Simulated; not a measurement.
**MgB2: elastic constants**

Aim: for MgB2, compute the elastic constants.

Computed with an electronic-structure code (DFT PBE, scalar-relativistic, plane waves, PAW, unless a step's input says otherwise).

1 further run of the same task is left out (set aside as unsound or not needed).

### Step 1. The starting structure

It takes space group P6/mmm (No. 191, hexagonal). Conventional cell: a = 3.077 Å, b = 3.077 Å, c = 3.535 Å, α = 90.00°, β = 90.00°, γ = 120.00°. Mg (site symmetry 6/mmm) is surrounded by 12 B at 2.51 Å. B (site symmetry -6m2) is surrounded by 3 B at 1.78 Å and 6 Mg at 2.51 Å.

As a file:

```cif
data_structure
_symmetry_space_group_name_H-M 'P 1'
_symmetry_Int_Tables_number 1
_cell_length_a 3.0769
_cell_length_b 3.0769
_cell_length_c 3.5346
_cell_angle_alpha 90.000
_cell_angle_beta 90.000
_cell_angle_gamma 120.000
_cell_volume 28.98
loop_
_atom_site_label
_atom_site_type_symbol
_atom_site_fract_x
_atom_site_fract_y
_atom_site_fract_z
_atom_site_occupancy
Mg1 Mg 0.00000 0.00000 0.00000 1
B1 B 0.33333 0.66667 0.50000 1
B2 B 0.66667 0.33333 0.50000 1
```

It is the result of an earlier relaxation at this level (volume 9.66 Å³/atom; gap on the mesh: none (metal)).

### Step 2. Elastic constants, atoms relaxed

Input file input.yaml:

```yaml
crystal:
  lattice:
    - [3.0769405299, 0.0, 0.0]
    - [-1.538470265, 2.6647086648, 0.0]
    - [0.0, 0.0, 3.5345908049]
  atoms:
    - { symbol: Mg, position: [0.0, 0.0, 0.0] }
    - { symbol: B, position: [0.3333333333, 0.6666666667, 0.5] }
    - { symbol: B, position: [0.6666666667, 0.3333333333, 0.5] }
basis:
  ecutwfc: 240.0
kpoints:
  mp_grid: { grid: [15, 15, 12] }
hamiltonian:
  xc: pbe
scf:
  occupations: { method: fermi_dirac, width: 0.15 }
output:
  forces: true
  stress: true
  eigenvalues: true
elastic:
  mode: relaxed_ion
  amplitude: 0.005
  stencil: two_point
```

On the command line:

```bash
dft run input.yaml --threads 1 --pin off --max-ram 2560MiB --backend cpu --events-out ev --progress --plain --runs-dir out
```

**Question.** What will these runs give? Wanted: C11, C12, C44; C33, C13, C66; B, G, E; Poisson ratio; Debye temperature.

**Answer**, as computed:

| quantity | value |
| --- | --- |
| C11, C12, C44 (relaxed-ion) | 443, 68, 69 GPa |
| C33, C13, C66 (relaxed-ion) | 250, 32, 188 GPa |
| B, G, E (Hill) (relaxed-ion) | 149, 119, 282 GPa |
| Poisson ratio (relaxed-ion) | 0.18 |
| Debye temperature | 1036 K |

What this shows: The tensor is positive definite (least eigenvalue 69 GPa), so the crystal resists every homogeneous strain. B/G = 1.25 lies under 1.75, which by Pugh's rule of thumb suggests brittle behaviour; Young's modulus ranges from about 192 to 430 GPa with direction. Measured bulk modulus of MgB2: 155 GPa (300 K; powder; “Raman spectrum and lattice parameters of MgB2 as a function of pressure”, 2001, arxiv:cond-mat/0104042). This calculation gives 149 GPa (-4.0 %). The run is for a static lattice at zero temperature. The settings are coarse, so take the values as rough.

**Sources of the measured values.**

From “Raman spectrum and lattice parameters of MgB2 as a function of pressure”, 2001, arxiv:cond-mat/0104042, for a powder of MgB2 at 300 K: bulk modulus 155 ± 10 GPa.

Wall times with 3 atoms in the input: PBE cell relaxation (2 runs), 13 to 14 s each; PBE elastic-constant run, 78 s. They ran on one thread of Intel Xeon 6975P-C (Granite Rapids). Each time covers all that its run computed. The hosts were shared, so the times are rough. The program was a development build.
